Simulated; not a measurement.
# NaVF3: what changed settings do, part 4 of 4

Aim: change settings of a sound input for NaVF3 at random, sound and unsound, see how each run ends, and step back from each failure until it runs.

DFT PBE, scalar-relativistic, plane waves, PAW for the reference; the trials change it, as their inputs show.

These settings were drawn at random to show what each does; none of the numbers is a converged property of the crystal.

The input of step 2, to which the differences refer:

```yaml
crystal:
  lattice:
    - [4.167837, 0.0, 0.0]
    - [0.0, 4.167837, 0.0]
    - [0.0, 0.0, 4.167837]
  atoms:
    - { symbol: Na, position: [0.0, 0.0, 0.0] }
    - { symbol: V, position: [0.5, 0.5, 0.5], spin: 2.0 }
    - { symbol: F, position: [0.0, 0.5, 0.5] }
    - { symbol: F, position: [0.5, 0.0, 0.5] }
    - { symbol: F, position: [0.5, 0.5, 0.0] }
basis:
  ecutwfc: 420
kpoints:
  mp_grid: { grid: [4, 4, 4] }
hamiltonian:
  xc: pbe
scf:
  occupations: { method: gaussian, width: 0.1 }
  lower_state_search: "off"
output:
  forces: true
  stress: true
  eigenvalues: true
  populations: true
magnetization:
  spin_polarized: true
```

## (9) Trial 5

Input file input.yaml:

```yaml
crystal:
  lattice:
    - [4.167837, 0.0, 0.0]
    - [0.0, 4.167837, 0.0]
    - [0.0, 0.0, 4.167837]
  atoms:
    - { symbol: Na, position: [0.77, 0.115, 0.232] }
    - { symbol: V, position: [1.27, 0.615, 0.732], spin: 2.44 }
    - { symbol: F, position: [0.77, 0.615, 0.732] }
    - { symbol: F, position: [1.27, 0.115, 0.732] }
    - { symbol: F, position: [1.27, 0.615, 0.232] }
basis:
  ecutwfc: 420
kpoints:
  mp_grid: { kspacing: 1.4 }
hamiltonian:
  xc: pbe
  hubbard: { sites: [{ species: V, l: d, u_eff: 3.7 }] }
scf:
  occupations: { method: tetrahedron }
  lower_state_search: "off"
output:
  forces: true
  stress: true
  eigenvalues: true
  populations: true
  optics: { e_range: [0, 10], sigma: 0.2 }
magnetization:
  spin_polarized: true
```

Run with:

```bash
> dft run input.yaml --threads 1 --pin off --max-ram 1331MiB --backend cpu --events-out ev --progress --plain --runs-dir out
```

Standard output:

```text
Warning: output.forces, output.stress, relax.cell or npt_langevin: where a Kohn–Sham band that disperses or a degenerate level is filled in part under the method tetrahedron, the forces or the stress that this run publishes need not agree with its energy (scf.occupations.method in the input reference, under Limitations); prefer a smearing scheme for the forces or the stress
Warning: RAYON_NUM_THREADS=1 ignored (pool sized by the plan → 1); use --threads N
Na: projections on atomic orbitals take those of the free atom [He] 2s2 2p6 3s1, of charge +0.00 (hamiltonian.pseudopotentials.projection_atoms); the dataset's partial waves leave at most 1.8e-8 of an orbital's norm unspanned inside its sphere
V: projections on atomic orbitals take those of the free atom [Ne] 3s2 3p6 3d3 4s2, of charge +0.00 (hamiltonian.pseudopotentials.projection_atoms); the dataset's partial waves leave at most 5.8e-7 of an orbital's norm unspanned inside its sphere
F: projections on atomic orbitals take those of the free atom [He] 2s2 2p5, of charge +0.00 (hamiltonian.pseudopotentials.projection_atoms); the dataset's partial waves leave at most 1.6e-8 of an orbital's norm unspanned inside its sphere
band count auto-derived: 33 (N_el = 43.0; filled up to band 22; 28 by the electrons, moments and atoms)
Engine: dft, x86_64-unknown-linux-gnu
Pseudopotentials: kind: paw
Pseudopotential: Na, paw, valence charge 9, recommended cutoff 420 eV (normal), Na.paw
Pseudopotential: V, paw, valence charge 13, recommended cutoff 420 eV (normal), V.paw
Pseudopotential: F, paw, valence charge 7, recommended cutoff 420 eV (normal), F.paw
Functional definition: PBE
  parameter kappa = 0.804
  parameter beta = 0.06672455060314922
  exchange = pbe_x(kappa = kappa, mu = beta*pi^2/3)
  correlation = pbe_c(beta = beta)
Crystal: 5 atoms, lattice volume = 72.399 Å³
Basis set: ecut = 420 eV, 1365 PW (Γ), exchange–correlation on 60×60×60 points (8 copies of the dense FFT grid, shifted against one another)
Bands: 33, of which v1, the nominal top of the filled ones, is band 22 counted from 1 (21 counted from 0)
Symmetry: 48 space group operations
Space group: Pm-3m (ITA 221), of the structure as read, at distance tolerance 4.2e-5 Å
Magnetic group: BNS 221.92 (UNI 1594), of the structure as read, at distance tolerance 4.2e-5 Å
k-points: 4 of 8
Non-local potential: Na, projectors of the file, l = 0: 3, l = 1: 2, l = 2: 1
Non-local potential: V, projectors of the file, l = 0: 3, l = 1: 2, l = 2: 3, l = 3: 1
Non-local potential: F, projectors of the file, l = 0: 2, l = 1: 2, l = 2: 1
PAW form: soft (Blöchl's): semilocal exchange-correlation on the pseudo side does not see the compensation charge
PAW one-centre angular grid: Na, 110 points (default); XC on 64 Gauss nodes
PAW one-centre angular grid: V, 590 points (default); XC on 64 Gauss nodes
PAW one-centre angular grid: F, 110 points (default); XC on 64 Gauss nodes
Initial density: superposition of atomic densities (chi_scale 0.1, normalization cell, long waves kept (reshape's long-wave potential 0.02 eV rms))
Starting moments: Σ|m| = 2.44 μB on 1 of 5 sites
Initial wavefunctions: pseudopotential atomic-orbital guess
Functional: x = pbe(κ = 0.804, μ = 0.2195149727645171), c = pbe(β = 0.06672455060314922)
SCF iter   1: F=—  HF=-6835.264194 eV  |F-HF|=—  |Δ(HF+E_count)|=         —  Δρ=2.03e-1 (↑2.03e-1 ↓1.09e-1)  dr2=7.07e1  dr2_m=2.08e0  M=3.179 μB ∫|m|=4.076 μB  β_m=1.00  ethr=3.10e-3  ⟨swp⟩=5.5  Hψ=1058  notcnv=0
preconditioner: auto → Kerker (q_TF=auto, 2.501 Å⁻¹)  [metal: no gap  n_scr=18 (ndim 8)  ℏωp=22.7 eV  f_vac=0.014]
spin=Collinear: Kerker preconditioning applied to the charge; magnetization (m = ρ↑ − ρ↓) channel mixes plain (no charge-response kernel on spin).
SCF iter   2: F=—  HF=-6825.746489 eV  |F-HF|=—  |Δ(HF+E_count)|=    9.52e0  Δρ=4.73e-2 (↑4.73e-2 ↓3.76e-2)  dr2=2.74e0  dr2_m=4.33e-1  M=3.000 μB ∫|m|=3.190 μB  β_m=0.30  ethr=3.10e-3  ⟨swp⟩=3.4  Hψ=637  notcnv=0  defer=32
preconditioner: auto → Resta (q_TF=auto, 2.501 Å⁻¹)  ε∞=3.9  [insulator: Δε(μ)=0.008 eV  Ē_g=11.828 eV  n_scr=18 (ndim 8)  ℏωp=20.0 eV  f_vac=0.015  ε∞_Penn≈3.9]
spin=Collinear: Resta preconditioning applied to the charge; magnetization (m = ρ↑ − ρ↓) channel mixes plain (no charge-response kernel on spin).
SCF iter   3: F=—  HF=-6826.209516 eV  |F-HF|=—  |Δ(HF+E_count)|=   4.63e-1  Δρ=3.45e-2 (↑3.45e-2 ↓2.57e-2)  dr2=1.26e0  dr2_m=2.74e-1  M=3.000 μB ∫|m|=3.133 μB  β_m=0.30  ethr=3.10e-3  ⟨swp⟩=2.0  Hψ=381  notcnv=0  defer=35
SCF iter   4: F=—  HF=-6826.396169 eV  |F-HF|=—  |Δ(HF+E_count)|=   1.87e-1  Δρ=2.02e-2 (↑2.02e-2 ↓1.61e-2)  dr2=8.55e-2  dr2_m=1.83e-1  M=3.000 μB ∫|m|=3.087 μB  β_m=0.30  ethr=2.94e-3  ⟨swp⟩=2.6  Hψ=486  notcnv=0  defer=36
SCF iter   5: F=—  HF=-6826.706295 eV  |F-HF|=—  |Δ(HF+E_count)|=   3.10e-1  Δρ=1.42e-2 (↑1.42e-2 ↓1.07e-2)  dr2=1.98e-2  dr2_m=9.95e-2  M=3.000 μB ∫|m|=3.071 μB  β_m=0.30  ethr=1.99e-4  ⟨swp⟩=2.1  Hψ=494  notcnv=0  defer=36
SCF iter   6: F=—  HF=-6826.867327 eV  |F-HF|=—  |Δ(HF+E_count)|=   1.61e-1  Δρ=1.00e-2 (↑1.00e-2 ↓8.47e-3)  dr2=1.06e-2  dr2_m=5.40e-2  M=3.000 μB ∫|m|=3.062 μB  β_m=0.30  ethr=4.61e-5  ⟨swp⟩=2.9  Hψ=467  notcnv=0  defer=38
SCF iter   7: F=—  HF=-6826.946925 eV  |F-HF|=—  |Δ(HF+E_count)|=   7.96e-2  Δρ=6.67e-3 (↑6.28e-3 ↓6.67e-3)  dr2=6.25e-4  dr2_m=2.76e-2  M=3.000 μB ∫|m|=3.058 μB  β_m=0.30  ethr=2.46e-5  ⟨swp⟩=2.5  Hψ=429  notcnv=0  defer=38
SCF iter   8: F=—  HF=-6826.988140 eV  |F-HF|=—  |Δ(HF+E_count)|=   4.12e-2  Δρ=4.80e-3 (↑4.74e-3 ↓4.80e-3)  dr2=1.08e-4  dr2_m=1.50e-2  M=3.000 μB ∫|m|=3.054 μB  β_m=0.30  ethr=1.45e-6  ⟨swp⟩=3.0  Hψ=540  notcnv=0  defer=40
Mixer restart at iter 8: flushing history
spin-set hold released at iteration 8 (site moments contracting): the magnetisation degrees of freedom join the quasi-Newton model from the next iteration; the mixer history was flushed
SCF iter   9: F=—  HF=-6827.009157 eV  |F-HF|=—  |Δ(HF+E_count)|=   2.10e-2  Δρ=3.61e-3 (↑3.61e-3 ↓3.50e-3)  dr2=1.07e-4  dr2_m=8.35e-3  M=3.000 μB ∫|m|=3.051 μB  β_m=0.65  ethr=2.51e-7  ⟨swp⟩=3.0  Hψ=509  notcnv=0  defer=40
SCF iter  10: F=—  HF=-6827.031460 eV  |F-HF|=—  |Δ(HF+E_count)|=   2.23e-2  Δρ=3.57e-4 (↑1.79e-4 ↓3.57e-4)  dr2=5.98e-5  dr2_m=2.48e-5  M=3.000 μB ∫|m|=3.043 μB  β_m=0.68  ethr=2.49e-7  ⟨swp⟩=3.9  Hψ=567  notcnv=0  defer=40
SCF iter  11: F=—  HF=-6827.031450 eV  |F-HF|=—  |Δ(HF+E_count)|=   9.55e-6  Δρ=1.82e-4 (↑1.82e-4 ↓4.82e-5)  dr2=1.86e-5  dr2_m=7.19e-6  M=3.000 μB ∫|m|=3.043 μB  β_m=0.71  ethr=1.39e-7  ⟨swp⟩=2.1  Hψ=465  notcnv=0  defer=40
SCF iter  12: F=—  HF=-6827.031450 eV  |F-HF|=—  |Δ(HF+E_count)|=   4.69e-7  Δρ=5.51e-5 (↑1.98e-5 ↓5.51e-5)  dr2=1.68e-6  dr2_m=6.20e-7  M=3.000 μB ∫|m|=3.043 μB  β_m=0.79  ethr=4.33e-8  ⟨swp⟩=2.4  Hψ=377  notcnv=0  defer=40
SCF iter  13: F=—  HF=-6827.031456 eV  |F-HF|=—  |Δ(HF+E_count)|=   5.38e-6  Δρ=1.17e-5 (↑1.17e-5 ↓5.35e-6)  dr2=1.28e-7  dr2_m=2.46e-8  M=3.000 μB ∫|m|=3.042 μB  β_m=0.89  ethr=3.90e-9  ⟨swp⟩=2.6  Hψ=387  notcnv=0  defer=40
SCF iter  14: F=—  HF=-6827.031456 eV  |F-HF|=—  |Δ(HF+E_count)|=   9.20e-9  Δρ=3.97e-6 (↑3.97e-6 ↓2.82e-6)  dr2=2.64e-8  dr2_m=1.51e-9  M=3.000 μB ∫|m|=3.042 μB  β_m=0.81  ethr=2.98e-10  ⟨swp⟩=2.6  Hψ=462  notcnv=0  defer=40
SCF iter  15: F=—  HF=-6827.031456 eV  |F-HF|=—  |Δ(HF+E_count)|=   1.00e-8  Δρ=9.42e-7 (↑7.22e-7 ↓9.42e-7)  dr2=3.04e-9  dr2_m=1.04e-10  M=3.000 μB ∫|m|=3.042 μB  β_m=0.90  ethr=6.14e-11  ⟨swp⟩=2.5  Hψ=448  notcnv=0  defer=40
SCF iter  16: F=—  HF=-6827.031456 eV  |F-HF|=—  |Δ(HF+E_count)|=  1.28e-10  Δρ=2.34e-7 (↑2.34e-7 ↓2.17e-7)  dr2=5.31e-11  dr2_m=9.24e-12  M=3.000 μB ∫|m|=3.042 μB  β_m=0.89  ethr=7.07e-12  ⟨swp⟩=3.0  Hψ=445  notcnv=0  defer=40
SCF iter  17: F=-6827.031456 eV  HF=-6827.031456 eV  |F-HF|=1.82e-12  |Δ(HF+E_count)|=  8.19e-12  Δρ=1.06e-7 (↑1.06e-7 ↓7.27e-8)  dr2=7.84e-12  dr2_m=1.91e-12  M=3.000 μB ∫|m|=3.042 μB  ethr=1.00e-12  ⟨swp⟩=8.1  Hψ=1213  notcnv=0
SCF 1 converged in 17 iterations: F = -6827.031456 eV  dr2 = 7.84e-12
Optics k sum: 0 of 4 k-points
[...]
this state was not tested for a lower state beside it, because cold or Methfessel-Paxton smearing, or corrected tetrahedra, fill the levels in a way that the test cannot read (fill_not_monotonic; see scf.lower_state_search)
SCF converged after 17 iterations
Magnetization: 3.0000 μB (23.0000 up, 20.0000 down)
Absolute magnetization: 3.0436 μB (∫|ρ↑−ρ↓|, with the PAW one-centre terms)
Spin contamination: 0.0030 ħ² per cell (⟨S²⟩ above its minimum at these occupations)
Per-site moments (μB) at R_I (Å): [(0.0011807555191441115, 1.215681144801831), (2.2630938142126875, 0.8596163812499998), (0.02531600997618427, 0.8596163812499998), (0.02531600997618484, 0.8596163812499998), (0.025316009976185362, 0.8596163812500001)]
Free energy (F): -6827.031456 eV
Harris-Foulkes:  -6827.031456 eV  (|F-HF|=1.82e-12)
Internal energy: -6827.031456 eV  (E = F + TS)
E sigma→0 (E₀):  -6827.031456 eV
Fermi energy:    5.593815 eV
--- Per-component energies (eV) ---
  E_band       = -594.742997
  E_kinetic    = 1074.751356
  E_local      = -4547.749252  (includes V_loc(G=0)·N_el)
  E_nonlocal   = 297.717934
  E_hartree    = 1773.898958
  E_xc         = -407.049007
  E_vxc        = -519.659148  (∫ρ·V_xc dr)
  E_hubbard    = 0.818419  (on-site DFT+U / exact-exchange correction)
  E_vhub       = -4.783864  (the Hubbard potential's part of the band-sum identity)
  E_paw        = -1982.714061  (= ΣΔE_a)
  E_vpaw       = -442.824425  (= ΣTr[D̂ρ^β])
  E_aug_tail   = 0.006642  (compensation charges beyond the density's cutoff)
  E_ewald      = -3036.712445
  E_smearing   = -0.000000  (= −TS)
  E_closure    = -0.000000  (closes the sum)
  Σ components = -6827.031456   (vs F -6827.031456, Δ=0.00e0)
--- Forces (eV/Å), atoms counted from 1 ---
  atom   1  Na    -0.00000000    -0.00000000    -0.00000000
  atom   2  V     -0.00000000    -0.00000000    -0.00000000
  atom   3  F     -0.00000000     0.00000000     0.00000000
  atom   4  F      0.00000000    -0.00000000     0.00000000
  atom   5  F      0.00000000     0.00000000    -0.00000000
  max |Σ_I F_I| component: 6.26e-22 eV/Å
--- Stress (GPa, compression-positive) ---
        0.304519       0.000000       0.000000
        0.000000       0.304519       0.000000
        0.000000       0.000000       0.304519
  P = ⅓ Tr σ = 0.3045 GPa (3.045 kbar)
--- Band table (eV; the first three rows and the last of 8) ---
  k-point 0 ↑: bands = ["-58.1904", "-47.1845", "-32.1115", "-32.1115", "-32.1115", "-19.0859", "-19.0859", "-19.0859", "-18.3047", "-17.8384", "-17.8384", "-0.4435", "-0.4435", "-0.4435", "0.9812", "0.9812", "0.9812", "1.0947", "1.0947", "1.0947", "4.2123", "4.2123", "4.2123", "6.8895", "9.3644", "9.3644", "14.5603", "14.5603", "14.9192", "15.4837", "15.4837", "15.4837", "19.2290"]
  k-point 1 ↑: bands = ["-58.1898", "-47.1844", "-32.1364", "-32.1110", "-32.1110", "-19.1112", "-19.0856", "-19.0856", "-18.1211", "-17.8645", "-17.8357", "-0.8449", "-0.1895", "-0.1895", "0.1740", "0.2350", "0.2350", "0.8412", "1.0556", "1.0556", "4.2397", "5.0561", "5.0561", "9.3866", "9.3935", "9.5193", "11.1032", "15.7063", "15.9704", "15.9704", "16.3592", "16.9734", "16.9734"]
  k-point 2 ↑: bands = ["-58.1896", "-47.1857", "-32.1358", "-32.1358", "-32.1105", "-19.0982", "-19.0982", "-19.0847", "-17.9874", "-17.8485", "-17.8485", "-1.2700", "-0.9614", "-0.3684", "0.0951", "0.2533", "0.2533", "0.5574", "0.5574", "1.4852", "5.0685", "5.0685", "5.5668", "9.6523", "11.1254", "11.2343", "11.7160", "11.7160", "13.8009", "15.5648", "17.5577", "18.4923", "18.8197"]
  k-point 3 ↓: bands = ["-55.5191", "-47.1837", "-29.5154", "-29.5154", "-29.5154", "-19.0897", "-19.0897", "-19.0897", "-17.7840", "-17.7840", "-17.7840", "-1.4351", "-0.2432", "-0.2432", "-0.2341", "-0.2341", "-0.2341", "1.5602", "1.5602", "1.5602", "10.9745", "11.7182", "11.7182", "11.7182", "12.5498", "12.5498", "13.9633", "13.9633", "13.9633", "14.2170", "14.2170", "14.2170", "17.1870"]
Occupation matrices written to <dir>
--- Löwdin populations: 5 sites ---
  site symbol       q [e]    m [muB]
     0     Na      8.1809    -0.0011
     1      V     11.7627     2.9327
     2      F      7.6436     0.0190
     3      F      7.6436     0.0190
     4      F      7.6436     0.0190
  spilling = 0.002923 (of n_electrons = 43.000000)
```

Run time: 35 s. Hardware: 1 thread of an x86-64 CPU, shared host; peak memory 0.53 GiB.

The run converges in 17 SCF iterations on 4 irreducible k-points: pressure 0.30 GPa, gap between the k-points 1.30 eV, cell moment 3.00 μB. It warns that the state wasn't tested for a lower one; that forces and stress under tetrahedra may miss the energy's slope. Under a U the state reached may not be the lowest.

## (10) Results

The summary covers parts 1 to 4.

| trial | keys drawn | first outcome | set back | last run, energy against the reference (per atom) | its CPU time |
| --- | --- | --- | --- | --- | --- |
| 1 | the k-points, the occupations, the density cutoff, the search for lower states | converged | none | 715 meV | 2.6 s |
| 2 | the potentials, an unknown key | refused | an unknown key | n/a | 31 s |
| 3 | the Hubbard term, the wavefunction cutoff, the SCF limits, the spin settings | refused | none | n/a | 0.4 s |
| 4 | the band count, the charge, the k-points | refused | the charge | 163 meV | 4.5 s |
| 5 | the Hubbard term, the structure, the k-points, the occupations, the task | converged | none | n/a | 33 s |

Of the 5 drawn inputs in this table 2 converged at once. Energies (at zero smearing) are compared only where functional, U, dispersion, potentials, charge, fields and number of atoms are the reference's. These settings were drawn at random to show what each does; none of the numbers is a converged property of the crystal.
